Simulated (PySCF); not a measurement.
# Ru2⁺: changing the method

What do other methods print for Ru2⁺?

Program: PySCF 2.14.0. Level of theory: method and basis as typed in the scripts. These are calculated values, not measurements.

8 further runs of the same task are left out: 1 for a known fault of the program, 7 that didn't finish.

## 1. The system as given

Ru2⁺: 2 atoms, charge 1, spin multiplicity 2.

Bond lengths: Ru1–Ru2 2.490 Å.

## 2. The run that the others are compared with

input.py reads:

```python
from pyscf import gto, dft

mol = gto.M(
    atom='Ru 0 0 0; Ru 0 0 2.49',
    basis='lanl2dz',
    ecp={'Ru': 'lanl2dz'},
    charge=1,
    spin=1,
    verbose=4,
)
mf = dft.ROKS(mol, xc='mn15')
mf.kernel()
mf.dip_moment()
print('orbital energies (hartree):', mf.mo_energy[..., max(0, mol.nelec[1]-3):mol.nelec[0]+3].round(4))
```

On the command line:

```bash
$ OMP_NUM_THREADS=1 python input.py
```

The log of the run:

```text
PySCF version 2.14.0

[INPUT] verbose = 4
[INPUT] num. atoms = 2
[INPUT] num. electrons = 31
[INPUT] charge = 1
[INPUT] spin (= nelec alpha-beta = 2S) = 1
[INPUT] symmetry False subgroup None
[INPUT] Mole.unit = angstrom
[INPUT] Symbol           X                Y                Z      unit          X                Y                Z       unit  Magmom
[INPUT]  1 Ru     0.000000000000   0.000000000000   0.000000000000 AA    0.000000000000   0.000000000000   0.000000000000 Bohr   0.0
[INPUT]  2 Ru     0.000000000000   0.000000000000   2.490000000000 AA    0.000000000000   0.000000000000   4.705418050167 Bohr   0.0

nuclear repulsion = 54.4053678696867
number of shells = 14
number of NR pGTOs = 86
number of NR cGTOs = 44
basis = lanl2dz
ecp = {'Ru': 'lanl2dz'}

******** <class 'pyscf.dft.roks.ROKS'> ********
method = ROKS
initial guess = minao
damping factor = 0
level_shift factor = 0
DIIS = <class 'pyscf.scf.diis.CDIIS'>
diis_start_cycle = 1
diis_space = 8
diis_damp = 0
SCF conv_tol = 1e-09
SCF conv_tol_grad = None
SCF max_cycles = 50
direct_scf = True
direct_scf_tol = 1e-13
num. doubly occ = 15  num. singly occ = 1
XC library pyscf.dft.libxc version 7.0.0
    S. Lehtola, C. Steigemann, M. J.T. Oliveira, and M. A.L. Marques.,  SoftwareX 7, 1–5 (2018)
XC functionals = mn15
    H. S. Yu, X. He, S. L. Li, and D. G. Truhlar.,  Chem. Sci. 7, 5032-5051 (2016)
    H. S. Yu, X. He, S. L. Li, and D. G. Truhlar.,  Chem. Sci. 7, 5032-5051 (2016)
radial grids:
    Treutler-Ahlrichs [JCP 102, 346 (1995); DOI:10.1063/1.469408] (M4) radial grids

becke partition: Becke, JCP 88, 2547 (1988); DOI:10.1063/1.454033
pruning grids: <function nwchem_prune>
grids dens level: 3
symmetrized grids: False
atomic radii adjust function: <function treutler_atomic_radii_adjust>
small_rho_cutoff = 0
Set gradient conv threshold to 3.16228e-05
tot grids = 44352
init E= -184.992518132725
  HOMO = 0.192390923430923  LUMO = 0.212664517604624  gap/eV = 0.55167
cycle= 1 E= -162.429412466253  delta_E= 22.6  |g|= 4.51  |ddm|= 48.2
  HOMO = -3.86760659490913  LUMO = -3.86547911361278  gap/eV = 0.05789
cycle= 2 E= -184.294564885326  delta_E= -21.9  |g|= 2.12  |ddm|= 47.8

WARN: HOMO -0.730782597798105 >= LUMO -0.842643911311772

cycle= 3 E= -186.415766319572  delta_E= -2.12  |g|= 0.655  |ddm|= 3.04

WARN: HOMO -0.375627457059429 >= LUMO -0.390908247353683

cycle= 4 E= -186.637058995583  delta_E= -0.221  |g|= 0.0936  |ddm|=  0.9

WARN: HOMO -0.384274717019069 >= LUMO -0.402536037649186

cycle= 5 E= -186.640209123979  delta_E= -0.00315  |g|= 0.0357  |ddm|= 0.281

WARN: HOMO -0.392922812437326 >= LUMO -0.413655011243724

cycle= 6 E= -186.640826751229  delta_E= -0.000618  |g|= 0.00991  |ddm|= 0.0549

WARN: HOMO -0.397456451571719 >= LUMO -0.418024846849353

cycle= 7 E= -186.640943677778  delta_E= -0.000117  |g|= 0.00113  |ddm|= 0.0317

WARN: HOMO -0.397434489963168 >= LUMO -0.418080472235065

cycle= 8 E= -186.64094912305  delta_E= -5.45e-06  |g|= 0.000413  |ddm|= 0.00694

WARN: HOMO -0.39744418050511 >= LUMO -0.418017775550291

cycle= 9 E= -186.640948501304  delta_E= 6.22e-07  |g|= 0.00167  |ddm|= 0.00173

WARN: HOMO -0.397445505126495 >= LUMO -0.418008622720952

cycle= 10 E= -186.640949405713  delta_E= -9.04e-07  |g|= 9.98e-05  |ddm|= 0.00125

WARN: HOMO -0.397449681765641 >= LUMO -0.418004653696704

cycle= 11 E= -186.640949436672  delta_E= -3.1e-08  |g|= 1.53e-05  |ddm|= 0.000478

WARN: HOMO -0.397454473608517 >= LUMO -0.418005107536707

cycle= 12 E= -186.64094943867  delta_E= -2e-09  |g|= 1.19e-06  |ddm|= 0.000149

WARN: HOMO -0.397454234797475 >= LUMO -0.418004832704034

cycle= 13 E= -186.64094943868  delta_E= -9.32e-12  |g|= 7.98e-07  |ddm|= 9.53e-06

WARN: HOMO -0.397454324358711 >= LUMO -0.418004898850402

Extra cycle  E= -186.640949438715  delta_E= -3.58e-11  |g|= 2.94e-06  |ddm|= 1.96e-05
converged SCF energy = -186.640949438715

WARN: System has nonzero charge 1; the dipole moment is origin-dependent.
Location of origin: [0. 0. 0.]

Dipole moment(X, Y, Z, Debye): -0.00000,  0.00000,  5.97999
orbital energies (hartree): [-0.4602 -0.4602 -0.4444 -0.418  -0.3975 -0.3758 -0.3586]
```

Run time: 8.9 s. Hardware: 1 thread of Arm Neoverse N1, shared host.

Base result: E(SCF) = -186.640949 Eh, 13 cycles.

The bond length is a typed value, not an optimised one. The dipole of an ion depends on the origin. No search for the lowest state was made; open d or f shells can end in a higher solution.

## 3. Stability test (UKS)

Edit 1 changes step after the SCF: none → stability; SCF type: ROKS → UKS.

input.py reads:

```python
from pyscf import gto, dft

mol = gto.M(
    atom='Ru 0 0 0; Ru 0 0 2.49',
    basis='lanl2dz',
    ecp={'Ru': 'lanl2dz'},
    charge=1,
    spin=1,
    verbose=4,
)
mf = dft.UKS(mol, xc='mn15')
mf.kernel()
mf.stability(internal=True, external=True)
mf.dip_moment()
print('orbital energies (hartree):', [e[max(0, n-3):n+3].round(4) for e, n in zip(mf.mo_energy, mol.nelec)])
```

On the command line:

```bash
$ OMP_NUM_THREADS=1 python input.py
```

The log of the run:

```text
[... 20 set-up lines left out, the same as in an earlier log ...]
******** <class 'pyscf.dft.uks.UKS'> ********
method = UKS
[... 12 set-up lines left out, the same as in an earlier log ...]
number electrons alpha = 16  beta = 15
[... 16 set-up lines left out, the same as in an earlier log ...]
init E= -184.992518132725
[... the frontier-level lines of each cycle are left out ...]

cycle= 1 E= -162.429412466253  delta_E= 22.6  |g|= 3.31  |ddm|= 48.2

cycle= 2 E= -184.293736858526  delta_E= -21.9  |g|= 1.51  |ddm|= 47.8
cycle= 3 E= -186.531663582891  delta_E= -2.24  |g|= 0.509  |ddm|= 3.12
cycle= 4 E= -186.74283388932  delta_E= -0.211  |g|= 0.166  |ddm|= 0.961
cycle= 5 E= -186.75899885147  delta_E= -0.0162  |g|= 0.0315  |ddm|= 0.231
cycle= 6 E= -186.760544775537  delta_E= -0.00155  |g|= 0.0114  |ddm|= 0.0716
cycle= 7 E= -186.761559427197  delta_E= -0.00101  |g|= 0.0052  |ddm|= 0.0736
cycle= 8 E= -186.762051200107  delta_E= -0.000492  |g|= 0.003  |ddm|= 0.076
cycle= 9 E= -186.76208324957  delta_E= -3.2e-05  |g|= 0.00335  |ddm|= 0.0188
cycle= 10 E= -186.762088159063  delta_E= -4.91e-06  |g|= 0.00219  |ddm|= 0.00481
cycle= 11 E= -186.762098369237  delta_E= -1.02e-05  |g|= 0.000358  |ddm|= 0.00911
cycle= 12 E= -186.762100648341  delta_E= -2.28e-06  |g|= 0.000179  |ddm|= 0.00671
cycle= 13 E= -186.762100808008  delta_E= -1.6e-07  |g|= 3.7e-05  |ddm|= 0.00141
cycle= 14 E= -186.762100823005  delta_E= -1.5e-08  |g|= 2.18e-05  |ddm|= 0.000386
cycle= 15 E= -186.762100834288  delta_E= -1.13e-08  |g|= 4.54e-05  |ddm|= 0.000202
cycle= 16 E= -186.762100821719  delta_E= 1.26e-08  |g|= 3.56e-06  |ddm|= 0.000319
cycle= 17 E= -186.762100821755  delta_E= -3.61e-11  |g|= 6.47e-07  |ddm|= 3.13e-05
Extra cycle  E= -186.762100821747  delta_E= 7.67e-12  |g|= 4.03e-06  |ddm|= 4.79e-06
converged SCF energy = -186.762100821747  <S^2> = 2.0347914  2S+1 = 3.0231053
uhf_internal: lowest eigs of H = [-0.3041641  -0.19155812 -0.19154848]
<class 'pyscf.dft.uks.UKS'> wavefunction has an internal instability
uhf_real2complex: lowest eigs of H = [-0.11541892 -0.11541839 -0.08685234]
<class 'pyscf.dft.uks.UKS'> wavefunction has an real -> complex instability
uhf_external: lowest eigs of H = [-0.20234499 -0.12755961 -0.11305178]
<class 'pyscf.dft.uks.UKS'> wavefunction has an UHF/UKS -> GHF/GKS instability

WARN: System has nonzero charge 1; the dipole moment is origin-dependent.
Location of origin: [0. 0. 0.]

Dipole moment(X, Y, Z, Debye):  0.00000,  0.00000,  5.98006
orbital energies (hartree): [array([-0.4384, -0.4144, -0.4144, -0.3698, -0.3079, -0.2559]), array([-0.4199, -0.4129, -0.4097, -0.3438, -0.3123, -0.2939])]
```

Run time: 48 s. Hardware: 1 thread of Arm Neoverse N1, shared host.

This run: E(SCF) = -186.762101 Eh (-3.2967 eV from the base), ⟨S²⟩ = 2.035, internal unstable; real -> complex unstable; UHF/UKS -> GHF/GKS unstable.

⟨S²⟩ = 2.03 against 0.75 for a pure state: the determinant is spin-contaminated. A lower solution of the same kind exists, so this energy is an upper bound.

## 4. Pw6b95

Edit 2 changes functional: mn15 → pw6b95.

Changes to input.py since step 2:

```diff
@@ -10,3 +10,3 @@
 )
-mf = dft.ROKS(mol, xc='mn15')
+mf = dft.ROKS(mol, xc='pw6b95')
 mf.kernel()
```

On the command line:

```bash
$ OMP_NUM_THREADS=1 python input.py
```

The log of the run:

```text
[... 37 set-up lines left out, the same as in an earlier log ...]
XC functionals = pw6b95
    Y. Zhao and D. G. Truhlar.,  J. Phys. Chem. A 109, 5656 (2005)
[... 11 set-up lines left out, the same as in an earlier log ...]
init E= -185.555489729731
  HOMO = 0.160698649759233  LUMO = 0.184158176909493  gap/eV = 0.63837
cycle= 1 E= -163.977633358197  delta_E= 21.6  |g|= 4.41  |ddm|= 36.5
  HOMO = -3.80070953574607  LUMO = -3.79867956451781  gap/eV = 0.05524
cycle= 2 E= -184.797333066439  delta_E= -20.8  |g|= 2.08  |ddm|= 36.2

WARN: HOMO -0.765096817410924 >= LUMO -0.836909177377523

cycle= 3 E= -187.112295802117  delta_E= -2.31  |g|= 0.485  |ddm|= 3.56

WARN: HOMO -0.375909254142838 >= LUMO -0.376296210934457

cycle= 4 E= -187.239377377557  delta_E= -0.127  |g|= 0.115  |ddm|= 0.725
  HOMO = -0.365132246322172  LUMO = -0.345928424707953  gap/eV = 0.52256
cycle= 5 E= -187.244355441618  delta_E= -0.00498  |g|= 0.0357  |ddm|= 0.141
  HOMO = -0.368931772371358  LUMO = -0.356742602796596  gap/eV = 0.33168
cycle= 6 E= -187.244739801699  delta_E= -0.000384  |g|= 0.00728  |ddm|= 0.0258
  HOMO = -0.369751634321227  LUMO = -0.3581247828628  gap/eV = 0.31638
cycle= 7 E= -187.244757359871  delta_E= -1.76e-05  |g|= 0.00126  |ddm|= 0.00592
  HOMO = -0.370034748525926  LUMO = -0.358476788464511  gap/eV = 0.31451
cycle= 8 E= -187.244758021656  delta_E= -6.62e-07  |g|= 5.07e-05  |ddm|= 0.00154
  HOMO = -0.37002557225013  LUMO = -0.358472191366716  gap/eV = 0.31438
cycle= 9 E= -187.244758030829  delta_E= -9.17e-09  |g|= 1.78e-05  |ddm|= 0.00022
  HOMO = -0.370026882403324  LUMO = -0.358475378639465  gap/eV = 0.31433
cycle= 10 E= -187.244758031829  delta_E= -1e-09  |g|= 2.28e-05  |ddm|= 9.65e-05
  HOMO = -0.370027108278017  LUMO = -0.358475780755495  gap/eV = 0.31433
cycle= 11 E= -187.24475803202  delta_E= -1.91e-10  |g|= 4.9e-06  |ddm|= 2.14e-05
  HOMO = -0.370027688437768  LUMO = -0.358476989160852  gap/eV = 0.31431
Extra cycle  E= -187.244758031937  delta_E= 8.36e-11  |g|= 1.75e-05  |ddm|= 1.95e-05
converged SCF energy = -187.244758031937

WARN: System has nonzero charge 1; the dipole moment is origin-dependent.
Location of origin: [0. 0. 0.]

Dipole moment(X, Y, Z, Debye):  0.00000, -0.00000,  5.98022
orbital energies (hartree): [-0.4822 -0.4349 -0.4349 -0.37   -0.3585 -0.3407 -0.3235]
```

It took 7.3 s on 1 thread of Arm Neoverse N1, shared host.

Result: E(SCF) = -187.244758 Eh, 11 cycles.

## 5. Side by side

```
                 run  E(SCF) (hartree)  from base (eV)  cycles  gap, α spin (eV)                                            after the SCF
                base       -186.640949               0      13               n/a                                                      n/a
stability test (UKS)       -186.762101         -3.2967      17              1.21  unstable: internal, real -> complex, UHF/UKS -> GHF/GKS
              pw6b95       -187.244758  not comparable      11               n/a                                                      n/a
```

Wall time on 1 thread of Arm Neoverse N1, shared host, start-up included: base 8.9 s; stability test (UKS) 48 s; pw6b95 7.3 s.

**Reading.** A lower total energy from another functional means nothing by itself. The dearest run is “stability test (UKS)”, at 48 s against 8.9 s.
